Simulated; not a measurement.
**SiGeH₄ (singlet): one geometry, many settings at distance Ge2–H6 = 1.248 Å**

What do other methods and options give for SiGeH₄ (singlet) at this geometry, and how long do they take?

Method: the settings change from run to run; program: unnamed code, Gaussian basis.

15 further runs of the same task are left out: 10 that didn't finish, 5 set aside as unsound or not needed.

## 1. What is computed

The geometry derives from a PBE0/def2-TZVP stationary point (not a proven minimum). One bond is set to the value named and the two fragments are kept rigid. No spin-orbit coupling is included. The filled d shell of Ge may be among the frozen orbitals whatever the setting's name suggests; the logs give the count.

6 atoms, charge 0, spin multiplicity 1.

Atoms are counted from 1 here; the program's logs count them from 0.

Bond lengths: Si1–Ge2 2.430 Å, Si1–H3 1.526 Å, Ge2–H4 1.541 Å, Ge2–H5 1.545 Å, Ge2–H6 1.248 Å. Angles: Ge2–Si1–H3 88.8°, Si1–Ge2–H4 114.3°, Si1–Ge2–H5 109.5°, Si1–Ge2–H6 110.7°, H4–Ge2–H5 107.4°, H4–Ge2–H6 107.5°, H5–Ge2–H6 107.0°.

Geometry (Å):

```
atom    x (Å)    y (Å)    z (Å)
 Si1  -0.0029  -0.0916   1.7681
 Ge2  -0.0024   0.0147  -0.6591
  H3  -0.0002   1.4341   1.8032
  H4  -0.0337  -1.3596  -1.3549
  H5   1.2676   0.7493  -1.1436
  H6  -0.9820   0.6679  -1.0728
```

## 2. HF/cc-pVDZ

File in.yaml:

```yaml
crystal:
  periodic: [false, false, false]
  atoms:
    - {symbol: Si, position_ang: [-0.002893, -0.091586, 1.768141]}
    - {symbol: Ge, position_ang: [-0.002374, 0.014711, -0.659098]}
    - {symbol: H, position_ang: [-0.000206, 1.434132, 1.803159]}
    - {symbol: H, position_ang: [-0.033725, -1.359562, -1.354912]}
    - {symbol: H, position_ang: [1.267614, 0.749324, -1.143617]}
    - {symbol: H, position_ang: [-0.982034, 0.667881, -1.072787]}
basis:
  gaussian: {orbitals: cc-pVDZ, fitting: {mean_field: def2-universal-jkfit}}
magnetization: {spin_polarized: false}
hamiltonian: {xc: hf}
output: {orbitals: {seedname: orbitals}}
```

Launch:

```bash
$ dft run in.yaml --threads 1 --pin off --events-out ev --progress --plain --max-ram 2393MiB
```

What it wrote:

```text
Functional definition: HF
  name "HF"
  cite "Fock, Z. Phys. 61, 126 (1930) doi:10.1007/BF01340294"
  parent pbe
  exchange = exact_x
  correlation = 0
466 factors; integrals over basis functions are off by at most 3.8e-1 eV
mean field evaluation 1: about -64394.3355 eV, gradient 1.1e1 eV
mean field evaluation 2: about -64395.0561 eV, gradient 3.3e0 eV
mean field evaluation 4: about -64395.1440 eV, gradient 2.2e-1 eV
mean field -64395.14456026 eV, -2366.4779139927 hartree, gradient 2.4e-5 eV, S^2 0.000000; 0 other end points of the search recorded, 0 dependent functions left out
reference -64395.14456026 eV, -2366.4779139927 hartree; 25, 25 occupied and 40, 40 virtual orbitals, 466 factors
Total energy: -64395.14456026 eV, -2366.4779139927 hartree
```

Run time: 0.36 s. Hardware: 1 thread of Arm Neoverse V1, shared host.

## 3. MP2 on UHF/cc-pVDZ

Changes to in.yaml since step 2:

```diff
@@ -10,5 +10,4 @@
 basis:
-  gaussian: {orbitals: cc-pVDZ, fitting: {mean_field: def2-universal-jkfit}}
-magnetization: {spin_polarized: false}
-hamiltonian: {xc: hf}
-output: {orbitals: {seedname: orbitals}}
+  gaussian: {orbitals: cc-pVDZ, point_charges: [{charge: -1.00, position_ang: [5.333, 0.309, 0.843]}]}
+magnetization: {spin_polarized: true, initial_magnetization: 0}
+correlation: {method: mp2, electrons: outside_noble_gas}
```

The command is unchanged.

What it wrote:

```text
Functional definition: HF
  name "HF"
  cite "Fock, Z. Phys. 61, 126 (1930) doi:10.1007/BF01340294"
  parent pbe
  exchange = exact_x
  correlation = 0
683 factors; integrals over basis functions are off by at most 1.3e-3 eV
mean field evaluation 1: about -64394.4468 eV, gradient 7.9e0 eV
mean field evaluation 2: about -64394.4536 eV, gradient 8.0e0 eV
mean field evaluation 4: about -64395.2735 eV, gradient 6.0e-1 eV
mean field evaluation 8: about -64395.2797 eV, gradient 9.4e-7 eV
mean field evaluation 16: about -64395.3715 eV, gradient 7.7e-6 eV
mean field -64395.37154109 eV, -2366.4862553845 hartree, gradient 1.5e-6 eV, S^2 0.401358; 3 other end points of the search recorded, 0 dependent functions left out
19 core orbitals not correlated: weight in the atoms' cores, before any rotation towards them, 0.998 or more for the frozen orbitals, at most 0.001 for the correlated occupied ones
reference -64395.37154109 eV, -2366.4862553845 hartree; 6, 6 occupied and 40, 40 virtual orbitals, 683 factors
second order -4.72115202 eV of doubles, -0.00000000 eV of singles
Total energy: -64400.09269311 eV, -2366.6597545211 hartree
```

It took 2.4 s on 1 thread of Arm Neoverse V1, shared host.

From the report: ⟨S²⟩ of the determinant 0.401 (pure singlet: 0.00).

## 4. CCSD on UHF/cc-pVDZ

Changes to in.yaml since step 3:

```diff
@@ -10,4 +10,4 @@
 basis:
-  gaussian: {orbitals: cc-pVDZ, point_charges: [{charge: -1.00, position_ang: [5.333, 0.309, 0.843]}]}
+  gaussian: {orbitals: cc-pVDZ}
 magnetization: {spin_polarized: true, initial_magnetization: 0}
-correlation: {method: mp2, electrons: outside_noble_gas}
+correlation: {method: ccsd, electrons: outside_noble_gas}
```

Same command.

What it wrote, shortened:

```text
Functional definition: HF
  name "HF"
  cite "Fock, Z. Phys. 61, 126 (1930) doi:10.1007/BF01340294"
  parent pbe
[...]
683 factors; integrals over basis functions are off by at most 1.3e-3 eV
[...]
mean field -64395.26940512 eV, -2366.4825019568 hartree, gradient 2.4e-6 eV, S^2 0.458443; 6 other end points of the search recorded, 0 dependent functions left out
determinant -64395.26940512 eV, -2366.4825019568 hartree, with singles and doubles -64401.32940192 eV, -2366.7052027317 hartree
determinant -64394.15773484 eV, -2366.4416488277 hartree, with singles and doubles -64400.06185632 eV, -2366.6586212900 hartree
determinant -64392.02496895 eV, -2366.3632711267 hartree, with singles and doubles -64398.00471881 eV, -2366.5830228808 hartree
determinant -64395.14525240 eV, -2366.4779394285 hartree, with singles and doubles -64401.38280056 eV, -2366.7071650954 hartree
19 core orbitals not correlated: weight in the atoms' cores, before any rotation towards them, 0.998 or more for the frozen orbitals, at most 0.001 for the correlated occupied ones
reference -64395.26940512 eV, -2366.4825019568 hartree; 6, 6 occupied and 40, 40 virtual orbitals, 683 factors
second order -4.69689022 eV of doubles, -0.00000000 eV of singles
cycle   1  -6.06278115 eV  change   -2.8e-3 eV  update   9.8e-3
[...]
cycle  12  -6.10045042 eV  change   -9.8e-6 eV  update   1.1e-5
Total energy: -64401.36985554 eV, -2366.7066893747 hartree
```

Run time: 10 s. Hardware: 1 thread of Arm Neoverse V1, shared host.

From the report: ⟨S²⟩ of the determinant 0.458 (pure singlet: 0.00); correlation -6.1005 eV; T1 0.084; largest double amplitude 0.09.

## 5. CASSCF(4,8)/STO-3G

Changes to in.yaml since step 4:

```diff
@@ -10,4 +10,4 @@
 basis:
-  gaussian: {orbitals: cc-pVDZ}
-magnetization: {spin_polarized: true, initial_magnetization: 0}
-correlation: {method: ccsd, electrons: outside_noble_gas}
+  gaussian: {orbitals: STO-3G}
+correlation: {active_space: {window: {electrons: 4, orbitals: 8}, states: [{multiplicity: 1, weights: [1, 1]}, {multiplicity: 3, weights: [1]}], root: 1}}
+output: {forces: true}
```

Same command.

What it wrote, shortened:

```text
Functional definition: HF
  name "HF"
  cite "Fock, Z. Phys. 61, 126 (1930) doi:10.1007/BF01340294"
  parent pbe
[...]
461 factors; integrals over basis functions are off by at most 3.5e-8 eV
[...]
mean field -63664.02296062 eV, -2339.6096907780 hartree, gradient 5.8e-6 eV, S^2 0.000000; 0 other end points of the search recorded, 0 dependent functions left out
reference -63664.02296062 eV, -2339.6096907780 hartree; 25, 25 occupied and 6, 6 virtual orbitals, 461 factors
state -63664.77811563 eV, -2339.6374422129 hartree
state -63661.42476239 eV, -2339.5142087545 hartree
state -63663.34027213 eV, -2339.5846024389 hartree
[...]
Total energy: -63661.42476239 eV, -2339.5142087545 hartree
Atom 0 at    -0.002893    -0.091586     1.768141 Å, force     0.024867     2.508190    -1.022823 eV/Å
Atom 1 at    -0.002374     0.014711    -0.659098 Å, force     5.305995    -4.080077    -0.725389 eV/Å
Atom 2 at    -0.000206     1.434132     1.803159 Å, force    -0.009164    -1.692983     1.141623 eV/Å
Atom 3 at    -0.033725    -1.359562    -1.354912 Å, force     0.158619     1.695710     1.002061 eV/Å
Atom 4 at     1.267614     0.749324    -1.143617 Å, force    -1.490179    -1.039808     0.862848 eV/Å
Atom 5 at    -0.982034     0.667881    -1.072787 Å, force    -3.990138     2.608968    -1.258320 eV/Å
Dipole moment:    -0.006927    -0.130838     0.011161 e Å
```

Run time: 2.5 s. Hardware: 1 thread of Arm Neoverse V1, shared host.

From the report: 784 determinants; active occupations (of the averaged states) 1.95, 1.33, 0.68, 0.03, 0.01, 0.00, 0.00, 0.00.

## 6. BCCD(T) on RHF/cc-pVDZ

Changes to in.yaml since step 5:

```diff
@@ -10,4 +10,6 @@
 basis:
-  gaussian: {orbitals: STO-3G}
-correlation: {active_space: {window: {electrons: 4, orbitals: 8}, states: [{multiplicity: 1, weights: [1, 1]}, {multiplicity: 3, weights: [1]}], root: 1}}
+  gaussian: {orbitals: cc-pVDZ}
+magnetization: {spin_polarized: false}
+correlation: {method: bccd_t, electrons: outside_noble_gas, diis_vectors: 4}
+scf: {lower_state_search: full}
 output: {forces: true}
```

Launched as before.

What it wrote, shortened:

```text
Functional definition: HF
  name "HF"
  cite "Fock, Z. Phys. 61, 126 (1930) doi:10.1007/BF01340294"
  parent pbe
[...]
683 factors; integrals over basis functions are off by at most 1.3e-3 eV
[...]
mean field -64395.14525240 eV, -2366.4779394285 hartree, gradient 2.2e-6 eV, S^2 0.000000; 0 other end points of the search recorded, 0 dependent functions left out; unrestricted orbitals would lower it
19 core orbitals not correlated: weight in the atoms' cores, before any rotation towards them, 0.998 or more for the frozen orbitals, at most 0.001 for the correlated occupied ones
reference -64395.14525240 eV, -2366.4779394285 hartree; 6, 6 occupied and 40, 40 virtual orbitals, 683 factors
second order -4.95753180 eV of doubles, -0.00000000 eV of singles
cycle   1  -5.87744368 eV  change   -9.2e-1 eV  update   7.9e-2
[...]
cycle  14  -6.23152290 eV  change   -4.6e-7 eV  update   1.7e-6
perturbative correction -0.16122455 eV, -0.0059248929 hartree
[...]
Total energy: -64401.53799985 eV, -2366.7128685642 hartree
Atom 0 at    -0.002893    -0.091586     1.768141 Å, force     0.056153    -0.173789     0.403740 eV/Å
Atom 1 at    -0.002374     0.014711    -0.659098 Å, force     7.582307    -5.070258     2.874756 eV/Å
Atom 2 at    -0.000206     1.434132     1.803159 Å, force    -0.004793     0.143453     0.028045 eV/Å
Atom 3 at    -0.033725    -1.359562    -1.354912 Å, force     0.087446    -0.196006    -0.018723 eV/Å
Atom 4 at     1.267614     0.749324    -1.143617 Å, force     0.206598     0.010224     0.009680 eV/Å
Atom 5 at    -0.982034     0.667881    -1.072787 Å, force    -7.927711     5.286376    -3.297498 eV/Å
Dipole moment:    -0.065444     0.056872     0.045328 e Å
```

Run time: 4.5 s. Hardware: 1 thread of Arm Neoverse V1, shared host.

From the report: correlation -6.3927 eV; largest double amplitude 0.09.

## 7. CISD/STO-3G

Changes to in.yaml since step 6:

```diff
@@ -10,6 +10,3 @@
 basis:
-  gaussian: {orbitals: cc-pVDZ}
-magnetization: {spin_polarized: false}
-correlation: {method: bccd_t, electrons: outside_noble_gas, diis_vectors: 4}
-scf: {lower_state_search: full}
-output: {forces: true}
+  gaussian: {orbitals: STO-3G}
+correlation: {active_space: {ras: {orbitals: [25, 0, 6], electrons: 50, max_holes: 2, max_particles: 2}, fixed_orbitals: true}}
```

Launched as before.

What it wrote:

```text
Functional definition: HF
  name "HF"
  cite "Fock, Z. Phys. 61, 126 (1930) doi:10.1007/BF01340294"
  parent pbe
  exchange = exact_x
  correlation = 0
329 factors; integrals over basis functions are off by at most 2.7e-5 eV
mean field evaluation 1: about -63663.5830 eV, gradient 8.9e0 eV
mean field evaluation 2: about -63663.5928 eV, gradient 8.9e0 eV
mean field evaluation 4: about -63664.0213 eV, gradient 4.5e-1 eV
mean field evaluation 8: about -63664.0228 eV, gradient 4.8e-7 eV
mean field -63664.02281021 eV, -2339.6096852507 hartree, gradient 2.9e-6 eV, S^2 0.000000; 0 other end points of the search recorded, 0 dependent functions left out
reference -63664.02281021 eV, -2339.6096852507 hartree; 25, 25 occupied and 6, 6 virtual orbitals, 329 factors
state -63666.65649710 eV, -2339.7064714588 hartree
Total energy: -63666.65649710 eV, -2339.7064714588 hartree
```

Wall time 0.69 s (1 thread of Arm Neoverse V1, shared host).

From the report: 31,801 determinants.

## 8. BCCD on RHF/6-31G*

Changes to in.yaml since step 7:

```diff
@@ -10,3 +10,6 @@
 basis:
-  gaussian: {orbitals: STO-3G}
-correlation: {active_space: {ras: {orbitals: [25, 0, 6], electrons: 50, max_holes: 2, max_particles: 2}, fixed_orbitals: true}}
+  gaussian: {orbitals: "6-31G*"}
+magnetization: {spin_polarized: false}
+correlation: {method: bccd, electrons: valence}
+accuracy: high
+scf: {lower_state_search: off}
```

The command is unchanged.

What it wrote, shortened:

```text
Functional definition: HF
  name "HF"
  cite "Fock, Z. Phys. 61, 126 (1930) doi:10.1007/BF01340294"
  parent pbe
[...]
1221 factors; integrals over basis functions are off by at most 4.8e-9 eV
[...]
mean field -64387.56403952 eV, -2366.1993349940 hartree, gradient 2.7e-8 eV, S^2 0.000000; 0 other end points of the search recorded, 0 dependent functions left out
14 core orbitals not correlated: weight in the atoms' cores, before any rotation towards them, 1.000 or more for the frozen orbitals, at most 0.000 for the correlated occupied ones
reference -64387.56403952 eV, -2366.1993349940 hartree; 11, 11 occupied and 37, 37 virtual orbitals, 1221 factors
second order -8.78961518 eV of doubles, -0.00000000 eV of singles
cycle   1  -8.93120784 eV  change   -1.4e-1 eV  update   9.2e-2
[...]
cycle  24  -9.43215519 eV  change  -9.8e-10 eV  update   1.8e-9
Total energy: -64396.99619471 eV, -2366.5459603039 hartree
Checks for a lower state left out: stability, starts, cluster_reference, orbital_swaps, neighbouring_geometries, increment
```

Wall time 5.5 s (1 thread of Arm Neoverse V1, shared host).

From the report: correlation -9.4322 eV; largest double amplitude 0.09.

## 9. CCSD(T)/cc-pVDZ

Changes to in.yaml since step 8:

```diff
@@ -10,6 +10,6 @@
 basis:
-  gaussian: {orbitals: "6-31G*"}
-magnetization: {spin_polarized: false}
-correlation: {method: bccd, electrons: valence}
-accuracy: high
-scf: {lower_state_search: off}
+  gaussian: {orbitals: cc-pVDZ, point_charges: [{charge: 1.00, position_ang: [5.512, -0.532, -0.331]}]}
+magnetization: {spin_polarized: true, initial_magnetization: 0}
+hamiltonian: {xc: {name: PBE0}}
+correlation: {method: ccsd_t, electrons: outside_noble_gas, diis_vectors: 1}
+scf: {omitted_lower_state_checks: [cluster_reference]}
```

Launched as before.

What it wrote, shortened:

```text
Functional definition: PBE0
  name "PBE0"
  cite "Adamo & Barone, J. Chem. Phys. 110, 6158 (1999) doi:10.1063/1.478522"
  cite "Perdew, Burke & Ernzerhof, Phys. Rev. Lett. 77, 3865 (1996) doi:10.1103/PhysRevLett.77.3865"
  parent pbe
[...]
683 factors; integrals over basis functions are off by at most 1.3e-3 eV
[...]
mean field -64446.28863184 eV, -2368.3574239569 hartree, gradient 2.1e-6 eV, S^2 0.105582; 3 other end points of the search recorded, 0 dependent functions left out
19 core orbitals not correlated: weight in the atoms' cores, before any rotation towards them, 0.998 or more for the frozen orbitals, at most 0.001 for the correlated occupied ones
reference -64394.74438222 eV, -2366.4632077211 hartree; 6, 6 occupied and 40, 40 virtual orbitals, 683 factors
second order -5.11831513 eV of doubles, -0.20989700 eV of singles
cycle   1  -6.10013861 eV  change   -7.8e-1 eV  update   7.0e-2
[...]
cycle  40  -6.45197490 eV  change   -3.3e-6 eV  update   5.9e-6
perturbative correction -0.17035518 eV, -0.0062604373 hartree
Total energy: -64401.36671230 eV, -2366.7065738627 hartree
Checks for a lower state left out: cluster_reference
```

It took 15 s on 1 thread of Arm Neoverse V1, shared host.

From the report: ⟨S²⟩ of the determinant 0.106 (pure singlet: 0.00); correlation -6.6223 eV; T1 0.040; largest double amplitude 0.09. The orbitals are Kohn-Sham ones, so correlation energy and T1 don't compare with those on Hartree-Fock orbitals.

## 10. CCSDT(Q) on UHF/STO-3G

Changes to in.yaml since step 9:

```diff
@@ -10,6 +10,5 @@
 basis:
-  gaussian: {orbitals: cc-pVDZ, point_charges: [{charge: 1.00, position_ang: [5.512, -0.532, -0.331]}]}
+  gaussian: {orbitals: STO-3G}
 magnetization: {spin_polarized: true, initial_magnetization: 0}
-hamiltonian: {xc: {name: PBE0}}
-correlation: {method: ccsd_t, electrons: outside_noble_gas, diis_vectors: 1}
-scf: {omitted_lower_state_checks: [cluster_reference]}
+correlation: {method: ccsdt_q, electrons: outside_noble_gas, diis_vectors: 1}
+scf: {lower_state_search: light}
```

The command is unchanged.

What it wrote, shortened:

```text
Functional definition: HF
  name "HF"
  cite "Fock, Z. Phys. 61, 126 (1930) doi:10.1007/BF01340294"
  parent pbe
[...]
461 factors; integrals over basis functions are off by at most 3.5e-8 eV
[...]
mean field -63664.03563296 eV, -2339.6101564781 hartree, gradient 1.1e-6 eV, S^2 0.141352; 5 other end points of the search recorded, 0 dependent functions left out
determinant -63664.03563296 eV, -2339.6101564781 hartree, with singles and doubles -63666.58673326 eV, -2339.7039076850 hartree
determinant -63661.93158299 eV, -2339.5328340678 hartree, with singles and doubles -63664.75832770 eV, -2339.6367150198 hartree
determinant -63664.02296062 eV, -2339.6096907780 hartree, with singles and doubles -63666.59353080 eV, -2339.7041574899 hartree
determinant -63664.03563296 eV, -2339.6101564781 hartree, with singles and doubles -63666.59229181 eV, -2339.7041119576 hartree
determinant -63664.02296062 eV, -2339.6096907780 hartree, with singles and doubles -63666.59326599 eV, -2339.7041477581 hartree
19 core orbitals not correlated, not the lowest: weight in the atoms' cores, before any rotation towards them, 0.657 or more for the frozen orbitals, at most 0.202 for the correlated occupied ones
reference -63664.02296062 eV, -2339.6096907780 hartree; 6, 6 occupied and 6, 6 virtual orbitals, 461 factors
second order -1.68945005 eV of doubles, -0.00000000 eV of singles
cycle   1  -2.23336883 eV  change   -5.4e-1 eV  update   7.0e-2
[...]
cycle  22  -2.59134155 eV  change   -4.5e-7 eV  update   9.8e-7
perturbative correction -0.00120347 eV, -0.0000442266 hartree
Total energy: -63666.61550563 eV, -2339.7049650501 hartree
```

It took 1.8 s on 1 thread of Arm Neoverse V1, shared host.

From the report: ⟨S²⟩ of the determinant 0.000 (pure singlet: 0.00); correlation -2.5925 eV; T1 0.007; largest double amplitude 0.09.

## 11. The runs in one table

Where basis and cores are those of an earlier RCCSDT(Q)/cc-pVDZ run (-64401.5766 eV), and the state is the same kind, the miss against it is given.

```
                                                    level         correlated  functions  energy (eV)  from RCCSDT(Q) (meV)    time
                                               HF/cc-pVDZ                            65  -64395.1446                6432.1  0.36 s
               MP2 on UHF/cc-pVDZ (beside a point charge)  outside noble gas         65  -64400.0927                         2.4 s
                                      CCSD on UHF/cc-pVDZ  outside noble gas         65  -64401.3699                 206.8    10 s
        CASSCF(4,8)/STO-3G (excited root 1 of an average)                            31  -63661.4248                         2.5 s
                                   BCCD(T) on RHF/cc-pVDZ  outside noble gas         65  -64401.5380                  38.6   4.5 s
                                              CISD/STO-3G                all         31  -63666.6565                        0.69 s
                                       BCCD on RHF/6-31G*            valence         62  -64396.9962                         5.5 s
CCSD(T)/cc-pVDZ (beside a point charge, on PBE0 orbitals)  outside noble gas         65  -64401.3667                          15 s
                                   CCSDT(Q) on UHF/STO-3G  outside noble gas         31  -63666.6155                         1.8 s
```

## 12. Results

| quantity | value |
| --- | --- |
| runs | 9 |
| quickest | HF/cc-pVDZ, 0.36 s |
| slowest | CCSD(T)/cc-pVDZ (beside a point charge, on PBE0 orbitals), 15 s |

In words: Total energies in different bases, with other cores or another treatment of relativity can't be set against each other. CCSD(T)/cc-pVDZ (beside a point charge, on PBE0 orbitals) took 40 times as long as HF/cc-pVDZ; the jobs differ in more than the method. Among the correlated runs with a miss given, it spans +39 to +207 meV. Hartree-Fock, CASSCF and CASCI lack dynamic correlation by design.
